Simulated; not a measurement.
**ClH₃O₃SW: a spread of methods and bases**

How do the results and run time of ClH₃O₃SW respond when the settings are drawn wide?

Program: an electronic-structure code, Gaussian basis. Level of theory: the settings change from run to run. These are calculated values, not measurements.

## 1. The geometry

The geometry comes from an earlier relaxation with PBE0-D4 in a triple-zeta def2 set; it is a stationary point, not always the lowest conformer. W takes a core potential in def2 sets; no spin-orbit term is included.

SMILES `[OH][W]([OH])([OH])(=[S])[Cl]`, 9 atoms, charge 0, spin multiplicity 1.

Atoms are counted from 1 here; the program's logs count them from 0.

Bond lengths: O1–W2 1.878 Å, O1–H7 0.961 Å, W2–O3 1.878 Å, W2–O4 1.866 Å, W2–S5 2.110 Å, W2–Cl6 2.409 Å, O3–H8 0.961 Å, O4–H9 0.960 Å. Angles: W2–O1–H7 122.5°, O1–W2–O3 147.2°, O1–W2–O4 91.3°, O1–W2–S5 105.2°, O1–W2–Cl6 80.2°, O3–W2–O4 91.3°, O3–W2–S5 105.2°, O3–W2–Cl6 80.2°, O4–W2–S5 106.9°, O4–W2–Cl6 147.6°, S5–W2–Cl6 105.5°, W2–O3–H8 122.5°, W2–O4–H9 126.3°.

## 2. SPW92/ANO-RCC-VTZP

Set apart from the defaults: coordinates scaled by 1.05.

Input file in.yaml:

```yaml
crystal:
  periodic: [false, false, false]
  atoms:
    - {symbol: O, position_ang: [1.932385, 0.114283, 0.026240]}
    - {symbol: W, position_ang: [-0.031767, 0.115797, -0.152787]}
    - {symbol: O, position_ang: [-1.765093, -0.454720, 0.595349]}
    - {symbol: O, position_ang: [0.028740, -1.451389, -1.326827]}
    - {symbol: S, position_ang: [-0.497634, 1.862377, -1.434298]}
    - {symbol: Cl, position_ang: [0.187517, 1.037771, 2.192975]}
    - {symbol: H, position_ang: [2.400063, 0.434478, 0.860568]}
    - {symbol: H, position_ang: [-2.039571, -0.249817, 1.544027]}
    - {symbol: H, position_ang: [-0.121713, -1.457289, -2.323308]}
basis:
  gaussian: {orbitals: ANO-RCC-VTZP}
hamiltonian: {xc: {name: SPW92}}
output: {forces: true}
```

Launch:

```sh
$ dft run in.yaml --threads 4 --pin off --events-out ev --progress --plain --max-ram 11315MiB
```

The program printed:

```text
Functional definition: SPW92
  name "SPW92"
  cite "Dirac, Proc. Camb. Phil. Soc. 26, 376 (1930) doi:10.1017/S0305004100016108"
  cite "Slater, Phys. Rev. 81, 385 (1951) doi:10.1103/PhysRev.81.385"
  cite "Perdew & Wang, Phys. Rev. B 45, 13244 (1992) doi:10.1103/PhysRevB.45.13244"
  exchange = slater_x
  correlation = pw_c
2468 factors; their error is unknown
mean field evaluation 1: about -468543.7373 eV, gradient 1.3e2 eV
mean field evaluation 2: about -468133.6480 eV, gradient 4.7e2 eV
mean field evaluation 4: about -468562.1850 eV, gradient 4.9e1 eV
mean field evaluation 8: about -468566.8275 eV, gradient 5.0e0 eV
mean field evaluation 16: about -468566.8176 eV, gradient 2.8e-2 eV
mean field -468566.81762590 eV, -17219.5129417556 hartree, gradient 1.6e-5 eV, S^2 0.000000; 0 other end points of the search recorded, 0 dependent functions left out
the calculation of the forces begins
reference -468566.81771015 eV, -17219.5129448518 hartree; 67, 67 occupied and 237, 237 virtual orbitals, 2468 factors
Total energy: -468566.81771015 eV, -17219.5129448518 hartree
Relativity: scalar
Atom 0 at     1.932385     0.114283     0.026240 Å, force    -2.073766     0.448763     0.762850 eV/Å
Atom 1 at    -0.031767     0.115797    -0.152787 Å, force    -0.062921    -0.164582    -0.574637 eV/Å
Atom 2 at    -1.765093    -0.454720     0.595349 Å, force     1.977988     1.070753     0.138682 eV/Å
Atom 3 at     0.028740    -1.451389    -1.326827 Å, force    -0.272397     2.138916     0.351182 eV/Å
Atom 4 at    -0.497634     1.862377    -1.434298 Å, force     0.658116    -2.454828     1.822818 eV/Å
Atom 5 at     0.187517     1.037771     2.192975 Å, force    -0.147898    -0.659044    -1.619749 eV/Å
Atom 6 at     2.400063     0.434478     0.860568 Å, force    -0.924111    -0.416485    -1.082656 eV/Å
Atom 7 at    -2.039571    -0.249817     1.544027 Å, force     0.645356    -0.173251    -1.324100 eV/Å
Atom 8 at    -0.121713    -1.457289    -2.323308 Å, force     0.199634     0.209758     1.525611 eV/Å
Dipole moment:    -0.015127    -0.173126    -0.272589 e Å
```

It took 12 s on 4 threads of Intel Xeon Platinum 8488C, shared host; peak memory 1.1 GiB.

Largest force 3.128 eV/Å, dipole 1.55 D.

## 3. PBE0/def2-TZVPD

Options: D4 dispersion, high accuracy.

Input file in.yaml:

```yaml
crystal:
  periodic: [false, false, false]
  atoms:
    - {symbol: O, position_ang: [1.840367, 0.108841, 0.024990]}
    - {symbol: W, position_ang: [-0.030254, 0.110283, -0.145511]}
    - {symbol: O, position_ang: [-1.681041, -0.433067, 0.567000]}
    - {symbol: O, position_ang: [0.027372, -1.382275, -1.263645]}
    - {symbol: S, position_ang: [-0.473938, 1.773693, -1.365998]}
    - {symbol: Cl, position_ang: [0.178587, 0.988354, 2.088548]}
    - {symbol: H, position_ang: [2.285774, 0.413788, 0.819589]}
    - {symbol: H, position_ang: [-1.942449, -0.237921, 1.470502]}
    - {symbol: H, position_ang: [-0.115917, -1.387894, -2.212674]}
basis:
  gaussian: {orbitals: def2-TZVPD}
hamiltonian: {xc: {name: PBE0}, dispersion: d4}
accuracy: high
```

Same command.

The program printed:

```text
Functional definition: PBE0
  name "PBE0"
  cite "Adamo & Barone, J. Chem. Phys. 110, 6158 (1999) doi:10.1063/1.478522"
  cite "Perdew, Burke & Ernzerhof, Phys. Rev. Lett. 77, 3865 (1996) doi:10.1103/PhysRevLett.77.3865"
  parent pbe
  parameter a = 0.25
  parameter kappa = 0.804
  parameter beta = 0.06672455060314922
  exchange = (1 - a)*pbe_x(kappa = kappa, mu = beta*pi^2/3) + a*exact_x
  correlation = pbe_c(beta = beta)
4610 factors; integrals over basis functions are off by at most 3.9e-9 eV
mean field evaluation 1: about -31353.4286 eV, gradient 9.7e1 eV
mean field evaluation 2: about -31201.6839 eV, gradient 2.8e2 eV
mean field evaluation 4: about -31368.0772 eV, gradient 1.4e1 eV
mean field evaluation 8: about -31368.4834 eV, gradient 7.2e-1 eV
mean field evaluation 16: about -31368.7353 eV, gradient 3.0e-3 eV
mean field -31368.73526622 eV, -1152.7797585412 hartree, gradient 5.1e-8 eV, S^2 0.000000; 0 other end points of the search recorded, 0 dependent functions left out
reference -31368.73527131 eV, -1152.7797587283 hartree; 37, 37 occupied and 245, 245 virtual orbitals, 4610 factors
Total energy: -31369.00058959 eV, -1152.7895089950 hartree
```

It took 21 s on 4 threads of Intel Xeon Platinum 8488C, shared host; peak memory 2.6 GiB.

## 4. wB97M-V/def2-SVPD

This run has charge +1, multiplicity 2.

in.yaml: that of step 3 with these lines changed.

```diff
@@ -13,4 +13,5 @@
 basis:
-  gaussian: {orbitals: def2-TZVPD}
-hamiltonian: {xc: {name: PBE0}, dispersion: d4}
-accuracy: high
+  gaussian: {orbitals: def2-SVPD}
+total_charge: 1
+magnetization: {spin_polarized: true, initial_magnetization: 1}
+hamiltonian: {xc: {name: wB97M-V}}
```

The command is unchanged.

The program printed:

```text
Functional definition: wB97M-V
  name "wB97M-V"
  cite "Mardirossian & Head-Gordon, J. Chem. Phys. 144, 214110 (2016) doi:10.1063/1.4952647"
  cite "Becke, J. Chem. Phys. 107, 8554 (1997) doi:10.1063/1.475007"
  cite "Vydrov & Van Voorhis, J. Chem. Phys. 133, 244103 (2010) doi:10.1063/1.3521275"
  # Of w^i u^j: cxij and so on, Table III.
  parameter omega = 0.3/bohr
  parameter cx = 0.15
  parameter cx01 = 1.007
  parameter cx10 = 0.259
  parameter css00 = 0.443
  parameter css04 = -1.437
  parameter css10 = -4.535
  parameter css20 = -3.390
  parameter css43 = 4.278
  parameter cos00 = 1.000
  parameter cos10 = 1.358
  parameter cos20 = 2.924
  parameter cos21 = -8.812
  parameter cos60 = -1.390
  parameter cos61 = 9.142
  parameter b = 6.0
  parameter c = 0.01
  gx(w, u) = 1 - cx + cx01*u + cx10*w
  gss(w, u) = css00 + css04*u^4 + css10*w + css20*w^2 + css43*w^4*u^3
  gos(w, u) = cos00 + cos10*w + (cos20 + cos21*u)*w^2 + (cos60 + cos61*u)*w^6
  exchange = spin_sum(e_x_unif_sr(omega)*gx(b97_w, b97_u_x)) + cx*exact_x_sr(omega) + exact_x_lr(omega)
  correlation = spin_sum(e_c_pw_mod_same_spin*gss(b97_w, b97_u_same))
      + integral(e_c_pw_mod_opposite_spin*gos(b97_w_opposite, b97_u_opposite)) + vv10(b, c)
1624 factors; their error is unknown
546 factors; integrals over basis functions are off by at most 2.3e-5 eV
mean field evaluation 1: about -31332.9492 eV, gradient 7.2e1 eV
mean field evaluation 2: about -31257.9395 eV, gradient 1.6e2 eV
mean field evaluation 4: about -31351.6089 eV, gradient 6.7e0 eV
mean field evaluation 8: about -31351.8050 eV, gradient 1.9e-1 eV
mean field evaluation 16: about -31351.9068 eV, gradient 2.9e-2 eV
mean field evaluation 32: about -31352.2698 eV, gradient 3.9e-3 eV
mean field -31352.26975089 eV, -1152.1746620135 hartree, gradient 2.2e-5 eV, S^2 0.762897; 6 other end points of the search recorded, 0 dependent functions left out
reference -31352.26982347 eV, -1152.1746646806 hartree; 37, 36 occupied and 145, 146 virtual orbitals, 1624 factors
Total energy: -31352.26982347 eV, -1152.1746646806 hartree
```

Wall time 63 s (4 threads of Intel Xeon Platinum 8488C, shared host); peak memory 1.8 GiB.

⟨S²⟩ 0.763.

## 5. B3LYP5/def2-mTZVP

Options: unrestricted orbitals.

in.yaml: that of step 4 with these lines changed.

```diff
@@ -13,5 +13,5 @@
 basis:
-  gaussian: {orbitals: def2-SVPD}
-total_charge: 1
-magnetization: {spin_polarized: true, initial_magnetization: 1}
-hamiltonian: {xc: {name: wB97M-V}}
+  gaussian: {orbitals: def2-mTZVP}
+magnetization: {spin_polarized: true, initial_magnetization: 0}
+hamiltonian: {xc: {name: B3LYP5}}
+output: {forces: true}
```

The command is unchanged.

The program printed:

```text
Functional definition: B3LYP5
  name "B3LYP5"
  cite "Stephens, Devlin, Chabalowski & Frisch, J. Phys. Chem. 98, 11623 (1994) doi:10.1021/j100096a001"
  cite "Becke, Phys. Rev. A 38, 3098 (1988) doi:10.1103/PhysRevA.38.3098"
  cite "Lee, Yang & Parr, Phys. Rev. B 37, 785 (1988) doi:10.1103/PhysRevB.37.785"
  cite "Vosko, Wilk & Nusair, Can. J. Phys. 58, 1200 (1980) doi:10.1139/p80-159"
  parameter a0 = 0.2
  parameter ax = 0.72
  parameter ac = 0.81
  exchange = (1 - a0 - ax)*slater_x + ax*b88_x + a0*exact_x
  correlation = (1 - ac)*vwn5_c + ac*lyp_c
1426 factors; their error is unknown
mean field evaluation 1: about -31357.6331 eV, gradient 7.4e1 eV
mean field evaluation 2: about -31163.4552 eV, gradient 2.2e2 eV
mean field evaluation 4: about -31374.5330 eV, gradient 1.4e1 eV
mean field evaluation 8: about -31375.4715 eV, gradient 4.6e-1 eV
mean field evaluation 16: about -31375.5825 eV, gradient 1.2e-3 eV
mean field -31375.58253259 eV, -1153.0313909389 hartree, gradient 6.0e-5 eV, S^2 0.000000; 0 other end points of the search recorded, 0 dependent functions left out
the calculation of the forces begins
reference -31375.58280382 eV, -1153.0314009065 hartree; 37, 37 occupied and 124, 124 virtual orbitals, 1426 factors
Total energy: -31375.58280382 eV, -1153.0314009065 hartree
Atom 0 at     1.840367     0.108841     0.024990 Å, force     0.644502    -0.100582    -0.210303 eV/Å
Atom 1 at    -0.030254     0.110283    -0.145511 Å, force     0.029172    -0.147270     0.041309 eV/Å
Atom 2 at    -1.681041    -0.433067     0.567000 Å, force    -0.619241    -0.295282    -0.016849 eV/Å
Atom 3 at     0.027372    -1.382275    -1.263645 Å, force     0.087409    -0.665120    -0.093347 eV/Å
Atom 4 at    -0.473938     1.773693    -1.365998 Å, force    -0.216723     0.800433    -0.607967 eV/Å
Atom 5 at     0.178587     0.988354     2.088548 Å, force     0.061229     0.269541     0.668517 eV/Å
Atom 6 at     2.285774     0.413788     0.819589 Å, force     0.163694     0.077348     0.266738 eV/Å
Atom 7 at    -1.942449    -0.237921     1.470502 Å, force    -0.092554     0.038144     0.307033 eV/Å
Atom 8 at    -0.115917    -1.387894    -2.212674 Å, force    -0.057489     0.022788    -0.355131 eV/Å
Dipole moment:    -0.002318    -0.227509    -0.243597 e Å
```

Wall time 5.5 s (4 threads of Intel Xeon Platinum 8488C, shared host); peak memory 0.68 GiB.

Largest force 1.028 eV/Å, dipole 1.60 D, ⟨S²⟩ 0.000.

(Part 1 of 2 ends here.)
